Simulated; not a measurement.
# Ag: a frozen normal mode

Aim: for Ag, freeze in mode 7 at growing amplitude.

Program: an electronic-structure code. Level of theory: DFT PBE, scalar-relativistic, plane waves, PAW. These are calculated values, not measurements.

4 further runs of the same task are left out: 2 that didn't finish, 2 set aside as unsound or not needed.

### 1 Starting point

It takes space group P6_3/mmc (No. 194, hexagonal). Conventional cell: a = 2.934 Å, b = 2.934 Å, c = 4.799 Å, α = 90.00°, β = 90.00°, γ = 120.00°. Ag (site symmetry -6m2) is surrounded by 12 Ag at 2.93 to 2.94 Å.

Coordinates:

```
Ag
1.0
    -2.93418    0.00000    0.00000
     0.00000    0.00000   -4.79908
     0.00000   -5.08214    0.00000
Ag
4
Direct
  0.50000 0.75000 0.16667
  0.00000 0.75000 0.66667
  0.00000 0.25000 0.33333
  0.50000 0.25000 0.83333
```

It is built from the cell relaxed beforehand with the same method (17.89 Å³/atom).

### 2 The reference cell

The cell is repeated 2 times, 4 atoms in all. Reference values: F = -30362.2052 eV; pressure -0.06 GPa; largest force 0.001 eV/Å; gap on the mesh none (metal). It was computed beforehand with the settings of the runs below.

### 3 Setting up a frozen normal mode

Mode 7 of the phonon run on this cell, counted from the lowest, is frozen in: each atom moves by x times its row below, so x is the largest displacement.

```
atom     ux     uy      uz
 Ag1  0.000  0.000   1.000
 Ag2  0.000  0.000  -1.000
 Ag3  0.000  0.000   1.000
 Ag4  0.000  0.000  -1.000
```

### 4 At x = -0.300 Å

The input, input.yaml:

```yaml
crystal:
  lattice:
    - [-2.9341770197, 0.0, 0.0]
    - [0.0, 0.0, -4.7990779179]
    - [0.0, -5.0821436765, 0.0]
  atoms:
    - { symbol: Ag, position: [0.5, 0.8125120086, 0.1666666667] }
    - { symbol: Ag, position: [0.0, 0.6874879914, 0.6666666667] }
    - { symbol: Ag, position: [0.0, 0.3125120086, 0.3333333333] }
    - { symbol: Ag, position: [0.5, 0.1874879914, 0.8333333333] }
basis:
  ecutwfc: 420
kpoints:
  mp_grid: { grid: [20, 12, 12] }
hamiltonian:
  xc: pbe
scf:
  occupations: { method: gaussian, width: 0.15 }
output:
  forces: true
  stress: true
  eigenvalues: true
```

The run is started by

```
$ dft run input.yaml --threads 2 --pin off --max-ram 5120MiB --backend cpu --events-out ev --progress --plain --runs-dir out
```

Output, cut to the lines that bear on the results:

```text
Warning: RAYON_NUM_THREADS=2 ignored (pool sized by the plan → 2); use --threads N
[...]
Pseudopotentials: kind: paw
Pseudopotential: Ag, paw, valence charge 19, recommended cutoff 420 eV (normal), Ag.paw
Functional definition: PBE
[...]
Crystal: 4 atoms, lattice volume = 71.563 Å³
Basis set: ecut = 420 eV, 1401 PW (Γ), exchange–correlation on 40×72×72 points (8 copies of the dense FFT grid, shifted against one another)
Bands: 46, of which v1, the nominal top of the filled ones, is band 38 counted from 1 (37 counted from 0)
Symmetry: 8 space group operations
Space group: Pnnm (ITA 58), of the structure as read, at distance tolerance 4.2e-5 Å
k-points: 539 of 2880
[...]
SCF iter   1: F=—  HF=-30361.528992 eV  |F-HF|=—  |Δ(HF+E_count)|=         —  Δρ=1.55e-3  dr2=7.19e-4  ethr=1.77e-3  ⟨swp⟩=5.6  Hψ=78636  notcnv=0  defer=353
[...]
SCF iter   6: F=-30361.531386 eV  HF=-30361.531386 eV  |F-HF|=4.46e-8  |Δ(HF+E_count)|=   1.27e-7  Δρ=8.86e-6  dr2=9.35e-8  ethr=1.32e-10  ⟨swp⟩=6.6  Hψ=105194  notcnv=0
[...]
SCF converged after 6 iterations
Free energy (F): -30361.531386 eV
[...]
E sigma→0 (E₀):  -30361.525335 eV
Entropy (-TS):   -0.012102 eV (-3.025 meV/atom)
Fermi energy:    16.343831 eV
[...]
--- Forces (eV/Å), atoms counted from 1 ---
  atom   1  Ag     0.00000000    -1.27618636     1.48587919
  atom   2  Ag     0.00000000    -1.27618636    -1.48587919
  atom   3  Ag     0.00000000     1.27618636     1.48587919
  atom   4  Ag     0.00000000     1.27618636    -1.48587919
[...]
--- Stress (GPa, compression-positive) ---
       -0.691216      -0.000000       0.000000
       -0.000000       7.722019       0.000000
        0.000000       0.000000      10.625284
  P = ⅓ Tr σ = 5.8854 GPa (58.854 kbar)
--- Band table (eV; the first three rows and the last of 539) ---
[...]
```

It took 38 s on 2 threads of Intel Xeon Platinum 8259CL at 2.50GHz (Skylake/Cascade Lake), shared host; peak memory 1.3 GiB.

### 5 x = 0.225 Å

The input, input.yaml:

```yaml
crystal:
  lattice:
    - [-2.9341770197, 0.0, 0.0]
    - [0.0, 0.0, -4.7990779179]
    - [0.0, -5.0821436765, 0.0]
  atoms:
    - { symbol: Ag, position: [0.5, 0.7031159936, 0.1666666667] }
    - { symbol: Ag, position: [0.0, 0.7968840064, 0.6666666667] }
    - { symbol: Ag, position: [0.0, 0.2031159936, 0.3333333333] }
    - { symbol: Ag, position: [0.5, 0.2968840064, 0.8333333333] }
basis:
  ecutwfc: 420
kpoints:
  mp_grid: { grid: [20, 12, 12] }
hamiltonian:
  xc: pbe
scf:
  occupations: { method: gaussian, width: 0.15 }
output:
  forces: true
  stress: true
  eigenvalues: true
```

The run is started by

```
$ dft run input.yaml --threads 2 --pin off --max-ram 5120MiB --backend cpu --events-out ev --progress --plain --runs-dir out
```

Output, cut to the lines that bear on the results:

```text
[...]
SCF converged after 6 iterations
Free energy (F): -30361.879319 eV
[...]
E sigma→0 (E₀):  -30361.872732 eV
Entropy (-TS):   -0.013176 eV (-3.294 meV/atom)
Fermi energy:    16.338326 eV
[...]
--- Forces (eV/Å), atoms counted from 1 ---
  atom   1  Ag     0.00000000    -0.63051661    -0.87437043
  atom   2  Ag     0.00000000    -0.63051661     0.87437043
  atom   3  Ag     0.00000000     0.63051661    -0.87437043
  atom   4  Ag     0.00000000     0.63051661     0.87437043
[...]
--- Stress (GPa, compression-positive) ---
       -0.460147      -0.000000       0.000000
       -0.000000       3.499456       0.000000
        0.000000       0.000000       6.016768
  P = ⅓ Tr σ = 3.0187 GPa (30.187 kbar)
--- Band table (eV; the first three rows and the last of 539) ---
[...]
```

It took 42 s on 2 threads of Intel Xeon Platinum 8259CL at 2.50GHz (Skylake/Cascade Lake), shared host; peak memory 1.3 GiB.

### 6 At x = -0.150 Å

The input, input.yaml:

```yaml
crystal:
  lattice:
    - [-2.9341770197, 0.0, 0.0]
    - [0.0, 0.0, -4.7990779179]
    - [0.0, -5.0821436765, 0.0]
  atoms:
    - { symbol: Ag, position: [0.5, 0.7812560043, 0.1666666667] }
    - { symbol: Ag, position: [0.0, 0.7187439957, 0.6666666667] }
    - { symbol: Ag, position: [0.0, 0.2812560043, 0.3333333333] }
    - { symbol: Ag, position: [0.5, 0.2187439957, 0.8333333333] }
basis:
  ecutwfc: 420
kpoints:
  mp_grid: { grid: [20, 12, 12] }
hamiltonian:
  xc: pbe
scf:
  occupations: { method: gaussian, width: 0.15 }
output:
  forces: true
  stress: true
  eigenvalues: true
  write_density: true
  write_potential: true
  elf: true
  volumetric_format: npy
```

The run is started by

```
$ dft run input.yaml --threads 2 --pin off --max-ram 5120MiB --backend cpu --events-out ev --progress --plain --runs-dir out
```

Output, cut to the lines that bear on the results:

```text
[...]
SCF converged after 6 iterations
Free energy (F): -30362.076906 eV
[...]
E sigma→0 (E₀):  -30362.070130 eV
Entropy (-TS):   -0.013550 eV (-3.388 meV/atom)
Fermi energy:    16.333119 eV
[...]
--- Forces (eV/Å), atoms counted from 1 ---
  atom   1  Ag     0.00000000    -0.25355100     0.47148531
  atom   2  Ag     0.00000000    -0.25355100    -0.47148531
  atom   3  Ag     0.00000000     0.25355100     0.47148531
  atom   4  Ag     0.00000000     0.25355100    -0.47148531
[...]
--- Stress (GPa, compression-positive) ---
       -0.283412      -0.000000       0.000000
       -0.000000       1.194123       0.000000
        0.000000       0.000000       2.760306
  P = ⅓ Tr σ = 1.2237 GPa (12.237 kbar)
--- Band table (eV; the first three rows and the last of 539) ---
[...]
```

It took 53 s on 2 threads of Intel Xeon Platinum 8259CL at 2.50GHz (Skylake/Cascade Lake), shared host; peak memory 1.3 GiB.

Density in a lattice plane of the grid's cell (edges 4.80 and 5.08 Å, at 0.000 of the third edge), which holds Ag.

Ten even steps from ' ' (0.08 e/Å³) to '@' (19.55 e/Å³):
```
                                            
                                            
                                            
                            ....::..        
                          ..--==++==::      
                          ::++%%@@##==..    
                          ::++@@@@%%==..    
                          ..==****++--..    
                            ..::--::..      
                                            
        ..::--::..                          
      ..--++****==..                        
      ..==%%@@@@++::                        
      ..==##@@%%++::                        
        ::==++==--..                        
          ..::....                          
                                            
                                            
                                            
                                            
```
Columns run along the first of these edges and rows up along the second, over one cell in 22 and 20 even steps from the bottom left corner. Atoms in the plane (fractional): Ag at (0.72, 0.67), Ag at (0.28, 0.33).

ELF in the same plane.

Ten even steps from ' ' (0.14) to '@' (0.84):
```
                                            
                                            
                          ....::::::..      
                        ..::==++++==--..    
                        ::==**####**++--..  
                      ..--++##@@@@%%**==::  
                      ..--++##@@@@%%**++::  
                        ::==**##%%##**==::  
            ....        ..--==++++++==::..  
      ..::::----::..      ..::----::::..    
    ..::==++++++==--..        ....          
    ::==**##%%##**==::                      
    ::++**%%@@@@##++--..                    
    ::==**%%@@@@##++--..                    
    ..--++**####**==::                      
      ..--==++++==::..                      
        ..::::::....                        
                                            
                                            
                                            
```
Columns run along the first of these edges and rows up along the second, over one cell in 22 and 20 even steps from the bottom left corner. Atoms in the plane (fractional): Ag at (0.72, 0.67), Ag at (0.28, 0.33).

Both are smooth fields of the valence electrons: close to the nuclei they are not physical.

### 7 Point x = 0.075 Å

The input, input.yaml:

```yaml
crystal:
  lattice:
    - [-2.9341770197, 0.0, 0.0]
    - [0.0, 0.0, -4.7990779179]
    - [0.0, -5.0821436765, 0.0]
  atoms:
    - { symbol: Ag, position: [0.5, 0.7343719979, 0.1666666667] }
    - { symbol: Ag, position: [0.0, 0.7656280021, 0.6666666667] }
    - { symbol: Ag, position: [0.0, 0.2343719979, 0.3333333333] }
    - { symbol: Ag, position: [0.5, 0.2656280021, 0.8333333333] }
basis:
  ecutwfc: 420
kpoints:
  mp_grid: { grid: [20, 12, 12] }
hamiltonian:
  xc: pbe
scf:
  occupations: { method: gaussian, width: 0.15 }
output:
  forces: true
  stress: true
  eigenvalues: true
```

The run is started by

```
$ dft run input.yaml --threads 2 --pin off --max-ram 5120MiB --backend cpu --events-out ev --progress --plain --runs-dir out
```

Output, cut to the lines that bear on the results:

```text
Warning: RAYON_NUM_THREADS=2 ignored (pool sized by the plan → 2); use --threads N
[...]
[... 3 set-up lines as earlier in the session ...]
[...]
Crystal: 4 atoms, lattice volume = 71.563 Å³
Basis set: ecut = 420 eV, 1401 PW (Γ), exchange–correlation on 40×72×72 points (8 copies of the dense FFT grid, shifted against one another)
Bands: 46, of which v1, the nominal top of the filled ones, is band 38 counted from 1 (37 counted from 0)
[... 2 set-up lines as earlier in the session ...]
k-points: 539 of 2880
[...]
SCF iter   1: F=—  HF=-30362.173495 eV  |F-HF|=—  |Δ(HF+E_count)|=         —  Δρ=1.21e-3  dr2=3.25e-4  ethr=1.77e-3  ⟨swp⟩=5.4  Hψ=77740  notcnv=0  defer=332
[...]
SCF iter   6: F=-30362.175579 eV  HF=-30362.175579 eV  |F-HF|=1.62e-9  |Δ(HF+E_count)|=   4.03e-8  Δρ=3.04e-6  dr2=6.62e-9  ethr=1.32e-10  ⟨swp⟩=8.1  Hψ=99526  notcnv=0
[...]
SCF converged after 6 iterations
Free energy (F): -30362.175579 eV
[...]
E sigma→0 (E₀):  -30362.169052 eV
Entropy (-TS):   -0.013054 eV (-3.263 meV/atom)
Fermi energy:    16.329061 eV
[...]
--- Forces (eV/Å), atoms counted from 1 ---
  atom   1  Ag     0.00000000    -0.05887800    -0.20277285
  atom   2  Ag     0.00000000    -0.05887800     0.20277285
  atom   3  Ag     0.00000000     0.05887800    -0.20277285
  atom   4  Ag     0.00000000     0.05887800     0.20277285
[...]
--- Stress (GPa, compression-positive) ---
       -0.171125      -0.000000      -0.000000
       -0.000000       0.079755       0.000000
       -0.000000       0.000000       0.834801
  P = ⅓ Tr σ = 0.2478 GPa (2.478 kbar)
--- Band table (eV; the first three rows and the last of 539) ---
[...]
```

Run time: 45 s. Hardware: 2 threads of Intel Xeon Platinum 8259CL at 2.50GHz (Skylake/Cascade Lake), shared host; peak memory 1.3 GiB.

[end of part 1 of 2]
